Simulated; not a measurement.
# C4H2F4: a short trajectory

Aim: follow C4H2F4 for 50 steps with a Nosé-Hoover thermostat (500 K) and see how far bonds stretch and how energy moves between motion and potential.

Program: an electronic-structure code, Gaussian basis. Level of theory: revPBE/def2-SVP with D3(BJ) with three-body dispersion. These are calculated values, not measurements.

### 1 The geometry

An earlier PBE0-D4 in a triple-zeta def2 set relaxation fixed the geometry.

10 atoms, charge 0, spin multiplicity 1.

Atoms are counted from 1 here; the program's logs count them from 0.

Bond lengths: F1–C2 1.308 Å, C2–C3 1.330 Å, C2–C8 1.502 Å, C3–F4 1.310 Å, C3–C5 1.495 Å, C5–F6 1.350 Å, C5–F7 1.350 Å, C5–C8 1.551 Å, C8–H9 1.091 Å, C8–H10 1.091 Å. Angles: F1–C2–C3 134.5°, F1–C2–C8 129.3°, C3–C2–C8 96.2°, C2–C3–F4 136.2°, C2–C3–C5 92.3°, F4–C3–C5 131.5°, C3–C5–F6 116.3°, C3–C5–F7 116.2°, C3–C5–C8 87.7°, F6–C5–F7 106.5°, F6–C5–C8 114.9°, F7–C5–C8 114.9°, C2–C8–C5 83.8°, C2–C8–H9 116.0°, C2–C8–H10 116.0°, C5–C8–H9 113.6°, C5–C8–H10 113.6°, H9–C8–H10 111.2°.

### 2 Dynamics

in.yaml reads:

```yaml
crystal:
  periodic: [false, false, false]
  atoms:
    - {symbol: F, position_ang: [0.551987, -2.277118, 0.669785]}
    - {symbol: C, position_ang: [0.214540, -1.089172, 0.238855]}
    - {symbol: C, position_ang: [-0.485848, -0.637555, -0.797053]}
    - {symbol: F, position_ang: [-1.125743, -1.168793, -1.809684]}
    - {symbol: C, position_ang: [-0.283360, 0.786674, -0.388976]}
    - {symbol: F, position_ang: [-1.396169, 1.478854, -0.064065]}
    - {symbol: F, position_ang: [0.411444, 1.561223, -1.249500]}
    - {symbol: C, position_ang: [0.533260, 0.258848, 0.819304]}
    - {symbol: H, position_ang: [0.078872, 0.483246, 1.785706]}
    - {symbol: H, position_ang: [1.584019, 0.552493, 0.798728]}
basis:
  gaussian: {orbitals: def2-SVP}
hamiltonian: {xc: {name: revPBE}, dispersion: d3bjatm}
md: {timestep: 0.5 fs, n_steps: 50, ensemble: nvt_nose_hoover, temperature: 500, initial_velocities: maxwell_boltzmann, seed: 379}
```

Started as:

```
dft run in.yaml --threads 4 --pin off --events-out ev --progress --plain --max-ram 11315MiB
```

Output:

```text
Functional definition: revPBE
  name "revPBE"
  cite "Zhang & Yang, Phys. Rev. Lett. 80, 890 (1998) doi:10.1103/PhysRevLett.80.890"
  cite "Perdew, Burke & Ernzerhof, Phys. Rev. Lett. 77, 3865 (1996) doi:10.1103/PhysRevLett.77.3865"
  parameter kappa = 1.245
  parameter beta = 0.06672455060314922
  exchange = pbe_x(kappa = kappa, mu = beta*pi^2/3)
  correlation = pbe_c(beta = beta)
1340 factors; their error is unknown
mean field evaluation 1: about -15024.3361 eV, gradient 5.1e1 eV
mean field evaluation 2: about -15021.2497 eV, gradient 6.1e1 eV
mean field evaluation 4: about -15029.9303 eV, gradient 4.3e0 eV
mean field evaluation 8: about -15029.9654 eV, gradient 2.3e-1 eV
mean field evaluation 16: about -15029.8560 eV, gradient 1.3e-3 eV
mean field -15029.85601806 eV, -552.3370210615 hartree, gradient 1.9e-5 eV, S^2 0.000000; 0 other end points of the search recorded, 0 dependent functions left out
the calculation of the forces begins
reference -15029.85604362 eV, -552.3370220007 hartree; 31, 31 occupied and 91, 91 virtual orbitals, 1340 factors
md step     0: t =     0.00 fs  T =   500.0 K  F+E_penalty+E_count = -15030.37013942 eV  E_kin = 0.517040 eV  conserved = -15029.85309943 eV  (30 SCF iters)
these checks for a lower state are left out or cut short: starts, cluster_reference, orbital_swaps, neighbouring_geometries, increment
1340 factors; their error is unknown
mean field -15029.83586877 eV, -552.3362805886 hartree, gradient 1.3e-5 eV, S^2 0.000000; 0 other end points of the search recorded, 0 dependent functions left out
the calculation of the forces begins
reference -15029.83589432 eV, -552.3362815277 hartree; 31, 31 occupied and 91, 91 virtual orbitals, 1340 factors
md step     1: t =     0.50 fs  T =   481.7 K  F+E_penalty+E_count = -15030.35082231 eV  E_kin = 0.498103 eV  conserved = -15029.85271990 eV  (33 SCF iters)
these checks for a lower state are left out or cut short: starts, cluster_reference, orbital_swaps, neighbouring_geometries, increment
1340 factors; their error is unknown
mean field evaluation 32: about -15029.8091 eV, gradient 3.1e-3 eV
mean field -15029.80910952 eV, -552.3352972043 hartree, gradient 1.3e-5 eV, S^2 0.000000; 0 other end points of the search recorded, 0 dependent functions left out
the calculation of the forces begins
reference -15029.80913507 eV, -552.3352981432 hartree; 31, 31 occupied and 91, 91 virtual orbitals, 1340 factors
md step     2: t =     1.00 fs  T =   457.0 K  F+E_penalty+E_count = -15030.32476582 eV  E_kin = 0.472542 eV  conserved = -15029.85222516 eV  (33 SCF iters)
[... from here on, the SCF cycles and remarks between the steps are left out ...]
md step     3: t =     1.50 fs  T =   433.1 K  F+E_penalty+E_count = -15030.29964710 eV  E_kin = 0.447835 eV  conserved = -15029.85181631 eV  (33 SCF iters)
md step     4: t =     2.00 fs  T =   415.9 K  F+E_penalty+E_count = -15030.28176005 eV  E_kin = 0.430097 eV  conserved = -15029.85167251 eV  (33 SCF iters)
md step     5: t =     2.50 fs  T =   407.6 K  F+E_penalty+E_count = -15030.27332269 eV  E_kin = 0.421497 eV  conserved = -15029.85184445 eV  (33 SCF iters)
md step     6: t =     3.00 fs  T =   405.7 K  F+E_penalty+E_count = -15030.27172570 eV  E_kin = 0.419536 eV  conserved = -15029.85222142 eV  (33 SCF iters)
md step     7: t =     3.50 fs  T =   404.8 K  F+E_penalty+E_count = -15030.27116635 eV  E_kin = 0.418609 eV  conserved = -15029.85260590 eV  (33 SCF iters)
md step     8: t =     4.00 fs  T =   399.2 K  F+E_penalty+E_count = -15030.26560577 eV  E_kin = 0.412845 eV  conserved = -15029.85282953 eV  (33 SCF iters)
md step     9: t =     4.50 fs  T =   385.5 K  F+E_penalty+E_count = -15030.25137071 eV  E_kin = 0.398641 eV  conserved = -15029.85282263 eV  (33 SCF iters)
md step    10: t =     5.00 fs  T =   363.4 K  F+E_penalty+E_count = -15030.22830848 eV  E_kin = 0.375814 eV  conserved = -15029.85261484 eV  (33 SCF iters)
md step    11: t =     5.50 fs  T =   335.8 K  F+E_penalty+E_count = -15030.19942652 eV  E_kin = 0.347286 eV  conserved = -15029.85229201 eV  (33 SCF iters)
md step    12: t =     6.00 fs  T =   307.4 K  F+E_penalty+E_count = -15030.16962183 eV  E_kin = 0.317857 eV  conserved = -15029.85194983 eV  (33 SCF iters)
md step    13: t =     6.50 fs  T =   283.1 K  F+E_penalty+E_count = -15030.14419557 eV  E_kin = 0.292751 eV  conserved = -15029.85166621 eV  (33 SCF iters)
md step    14: t =     7.00 fs  T =   267.3 K  F+E_penalty+E_count = -15030.12760016 eV  E_kin = 0.276370 eV  conserved = -15029.85149239 eV  (33 SCF iters)
md step    15: t =     7.50 fs  T =   262.5 K  F+E_penalty+E_count = -15030.12258708 eV  E_kin = 0.271439 eV  conserved = -15029.85145554 eV  (33 SCF iters)
md step    16: t =     8.00 fs  T =   269.4 K  F+E_penalty+E_count = -15030.12974944 eV  E_kin = 0.278549 eV  conserved = -15029.85156060 eV  (33 SCF iters)
md step    17: t =     8.50 fs  T =   286.3 K  F+E_penalty+E_count = -15030.14741892 eV  E_kin = 0.296045 eV  conserved = -15029.85179505 eV  (33 SCF iters)
md step    18: t =     9.00 fs  T =   309.7 K  F+E_penalty+E_count = -15030.17188645 eV  E_kin = 0.320255 eV  conserved = -15029.85212467 eV  (52 SCF iters)
md step    19: t =     9.50 fs  T =   334.7 K  F+E_penalty+E_count = -15030.19798488 eV  E_kin = 0.346072 eV  conserved = -15029.85249036 eV  (33 SCF iters)
md step    20: t =    10.00 fs  T =   355.8 K  F+E_penalty+E_count = -15030.22007341 eV  E_kin = 0.367941 eV  conserved = -15029.85280528 eV  (33 SCF iters)
md step    21: t =    10.50 fs  T =   368.7 K  F+E_penalty+E_count = -15030.23340788 eV  E_kin = 0.381216 eV  conserved = -15029.85297157 eV  (33 SCF iters)
md step    22: t =    11.00 fs  T =   371.0 K  F+E_penalty+E_count = -15030.23565549 eV  E_kin = 0.383638 eV  conserved = -15029.85291064 eV  (33 SCF iters)
md step    23: t =    11.50 fs  T =   364.0 K  F+E_penalty+E_count = -15030.22803991 eV  E_kin = 0.376439 eV  conserved = -15029.85261215 eV  (33 SCF iters)
md step    24: t =    12.00 fs  T =   352.3 K  F+E_penalty+E_count = -15030.21538843 eV  E_kin = 0.364346 eV  conserved = -15029.85217452 eV  (33 SCF iters)
md step    25: t =    12.50 fs  T =   342.4 K  F+E_penalty+E_count = -15030.20455517 eV  E_kin = 0.354022 eV  conserved = -15029.85178650 eV  (33 SCF iters)
md step    26: t =    13.00 fs  T =   339.7 K  F+E_penalty+E_count = -15030.20152234 eV  E_kin = 0.351259 eV  conserved = -15029.85164185 eV  (33 SCF iters)
md step    27: t =    13.50 fs  T =   346.4 K  F+E_penalty+E_count = -15030.20849743 eV  E_kin = 0.358186 eV  conserved = -15029.85182217 eV  (33 SCF iters)
md step    28: t =    14.00 fs  T =   359.8 K  F+E_penalty+E_count = -15030.22270246 eV  E_kin = 0.372112 eV  conserved = -15029.85224307 eV  (33 SCF iters)
md step    29: t =    14.50 fs  T =   374.0 K  F+E_penalty+E_count = -15030.23763732 eV  E_kin = 0.386735 eV  conserved = -15029.85270720 eV  (34 SCF iters)
md step    30: t =    15.00 fs  T =   382.0 K  F+E_penalty+E_count = -15030.24603893 eV  E_kin = 0.394982 eV  conserved = -15029.85302284 eV  (34 SCF iters)
md step    31: t =    15.50 fs  T =   379.0 K  F+E_penalty+E_count = -15030.24282405 eV  E_kin = 0.391867 eV  conserved = -15029.85309164 eV  (33 SCF iters)
md step    32: t =    16.00 fs  T =   363.7 K  F+E_penalty+E_count = -15030.22667064 eV  E_kin = 0.376048 eV  conserved = -15029.85292536 eV  (34 SCF iters)
md step    33: t =    16.50 fs  T =   338.3 K  F+E_penalty+E_count = -15030.19993784 eV  E_kin = 0.349799 eV  conserved = -15029.85260632 eV  (33 SCF iters)
md step    34: t =    17.00 fs  T =   307.4 K  F+E_penalty+E_count = -15030.16746098 eV  E_kin = 0.317848 eV  conserved = -15029.85223669 eV  (33 SCF iters)
md step    35: t =    17.50 fs  T =   276.4 K  F+E_penalty+E_count = -15030.13497432 eV  E_kin = 0.285841 eV  conserved = -15029.85190467 eV  (33 SCF iters)
md step    36: t =    18.00 fs  T =   250.4 K  F+E_penalty+E_count = -15030.10770126 eV  E_kin = 0.258941 eV  conserved = -15029.85167136 eV  (33 SCF iters)
md step    37: t =    18.50 fs  T =   232.9 K  F+E_penalty+E_count = -15030.08934659 eV  E_kin = 0.240821 eV  conserved = -15029.85157062 eV  (33 SCF iters)
md step    38: t =    19.00 fs  T =   225.4 K  F+E_penalty+E_count = -15030.08151759 eV  E_kin = 0.233083 eV  conserved = -15029.85161423 eV  (33 SCF iters)
md step    39: t =    19.50 fs  T =   227.3 K  F+E_penalty+E_count = -15030.08352132 eV  E_kin = 0.235045 eV  conserved = -15029.85179386 eV  (33 SCF iters)
md step    40: t =    20.00 fs  T =   235.9 K  F+E_penalty+E_count = -15030.09250702 eV  E_kin = 0.243893 eV  conserved = -15029.85208002 eV  (33 SCF iters)
md step    41: t =    20.50 fs  T =   246.8 K  F+E_penalty+E_count = -15030.10396869 eV  E_kin = 0.255179 eV  conserved = -15029.85241808 eV  (34 SCF iters)
md step    42: t =    21.00 fs  T =   255.0 K  F+E_penalty+E_count = -15030.11265463 eV  E_kin = 0.263731 eV  conserved = -15029.85272678 eV  (34 SCF iters)
md step    43: t =    21.50 fs  T =   256.2 K  F+E_penalty+E_count = -15030.11388092 eV  E_kin = 0.264962 eV  conserved = -15029.85290677 eV  (34 SCF iters)
md step    44: t =    22.00 fs  T =   247.9 K  F+E_penalty+E_count = -15030.10507698 eV  E_kin = 0.256383 eV  conserved = -15029.85286997 eV  (33 SCF iters)
md step    45: t =    22.50 fs  T =   231.0 K  F+E_penalty+E_count = -15030.08709960 eV  E_kin = 0.238876 eV  conserved = -15029.85258562 eV  (33 SCF iters)
md step    46: t =    23.00 fs  T =   209.9 K  F+E_penalty+E_count = -15030.06460791 eV  E_kin = 0.217021 eV  conserved = -15029.85212602 eV  (33 SCF iters)
md step    47: t =    23.50 fs  T =   191.4 K  F+E_penalty+E_count = -15030.04486841 eV  E_kin = 0.197909 eV  conserved = -15029.85166566 eV  (34 SCF iters)
md step    48: t =    24.00 fs  T =   182.3 K  F+E_penalty+E_count = -15030.03504357 eV  E_kin = 0.188501 eV  conserved = -15029.85141173 eV  (34 SCF iters)
md step    49: t =    24.50 fs  T =   186.3 K  F+E_penalty+E_count = -15030.03905225 eV  E_kin = 0.192599 eV  conserved = -15029.85148831 eV  (33 SCF iters)
these checks for a lower state are left out or cut short: starts, cluster_reference, orbital_swaps, neighbouring_geometries, increment
1340 factors; their error is unknown
mean field -15029.54221472 eV, -552.3254890015 hartree, gradient 2.6e-5 eV, S^2 0.000000; 0 other end points of the search recorded, 0 dependent functions left out
the calculation of the forces begins
reference -15029.54223977 eV, -552.3254899219 hartree; 31, 31 occupied and 91, 91 virtual orbitals, 1340 factors
1340 factors; their error is unknown
mean field evaluation 416: about -15029.5422 eV, gradient 4.5e-2 eV
mean field -15029.54221472 eV, -552.3254890015 hartree, gradient 2.6e-5 eV, S^2 0.000000; 1 other end points of the search recorded, 0 dependent functions left out
the calculation of the forces begins
reference -15029.54223977 eV, -552.3254899219 hartree; 31, 31 occupied and 91, 91 virtual orbitals, 1340 factors
md step    50: t =    25.00 fs  T =   202.2 K  F+E_penalty+E_count = -15030.05570717 eV  E_kin = 0.209066 eV  conserved = -15029.85185812 eV  (53 SCF iters)
Total energy: -15030.05573222 eV, -552.3443604212 hartree
Atom 0 at     0.563358    -2.270333     0.860634 Å, force    -0.420717     0.148179    -0.767124 eV/Å
Atom 1 at     0.208429    -1.140056     0.239952 Å, force    -0.487313     0.672517    -0.658822 eV/Å
Atom 2 at    -0.453865    -0.671068    -0.893331 Å, force    -0.266511     0.094736     0.579877 eV/Å
Atom 3 at    -1.180045    -1.130799    -1.967037 Å, force     1.166637     0.301864     1.461939 eV/Å
Atom 4 at    -0.238946     0.809552    -0.403340 Å, force    -1.599544    -1.121406    -0.222886 eV/Å
Atom 5 at    -1.400374     1.434067     0.054227 Å, force     0.565128     0.034102    -0.776444 eV/Å
Atom 6 at     0.402363     1.613179    -1.304821 Å, force    -0.244988     0.016279     0.583037 eV/Å
Atom 7 at     0.543035     0.245710     0.790757 Å, force     0.219336    -0.890804    -1.562104 eV/Å
Atom 8 at     0.202223     0.447063     1.785673 Å, force    -0.545851     0.460030     1.051548 eV/Å
Atom 9 at     1.566244     0.499163     0.626045 Å, force     1.613823     0.284502     0.310977 eV/Å
Dipole moment:     0.242906    -0.074516     0.275855 e Å
```

Wall time 78 s (4 threads of Arm Neoverse V1, shared host).

### 3 Frames and traces

Every 4 steps, with energies from the start:

| time (fs) | T (K) | potential (meV) | conserved (meV) | C8–H10 (Å) |
| --- | --- | --- | --- | --- |
| 0.0 | 500 | 0.0 | 0.00 | 1.091 |
| 2.0 | 416 | 88.4 | 1.43 | 1.063 |
| 4.0 | 399 | 104.5 | 0.27 | 1.094 |
| 6.0 | 307 | 200.5 | 1.15 | 1.145 |
| 8.0 | 269 | 240.4 | 1.54 | 1.159 |
| 10.0 | 356 | 150.1 | 0.29 | 1.121 |
| 12.0 | 352 | 154.8 | 0.92 | 1.071 |
| 14.0 | 360 | 147.4 | 0.86 | 1.071 |
| 16.0 | 364 | 143.5 | 0.17 | 1.120 |
| 18.0 | 250 | 262.4 | 1.43 | 1.161 |
| 20.0 | 236 | 277.6 | 1.02 | 1.151 |
| 22.0 | 248 | 265.1 | 0.23 | 1.100 |
| 24.0 | 182 | 335.1 | 1.69 | 1.063 |

Positions (Å) and forces (eV/Å) at 25.0 fs:

```xyz
10

F     0.563   -2.270    0.861   -0.421    0.148   -0.767
C     0.208   -1.140    0.240   -0.487    0.673   -0.659
C    -0.454   -0.671   -0.893   -0.267    0.095    0.580
F    -1.180   -1.131   -1.967    1.167    0.302    1.462
C    -0.239    0.810   -0.403   -1.600   -1.121   -0.223
F    -1.400    1.434    0.054    0.565    0.034   -0.776
F     0.402    1.613   -1.305   -0.245    0.016    0.583
C     0.543    0.246    0.791    0.219   -0.891   -1.562
H     0.202    0.447    1.786   -0.546    0.460    1.052
H     1.566    0.499    0.626    1.614    0.285    0.311
```

### 4 Summary of results

```
                              quantity                          value
                                length             50 steps of 0.5 fs
     temperature, first and last frame                     500, 202 K
              temperature, second half  mean 277 K, from 182 to 382 K
                swing of the potential                        335 meV
largest change of the conserved energy                       1.69 meV
                       range of C8–H10               1.063 to 1.163 Å
```

In words: From 500 K at the start the temperature swings between 182 and 500 K: with 10 atoms it has no steady value yet; energy flows between kinetic and potential parts, and any thermostat adds or takes heat. The conserved energy moves by 1.69 meV, 0.5 % of the potential's swing, so the step is short enough for this stretch. C8–H10 swings most, by 0.10 Å; no bond breaks. A run of 25 fs gives no averages.
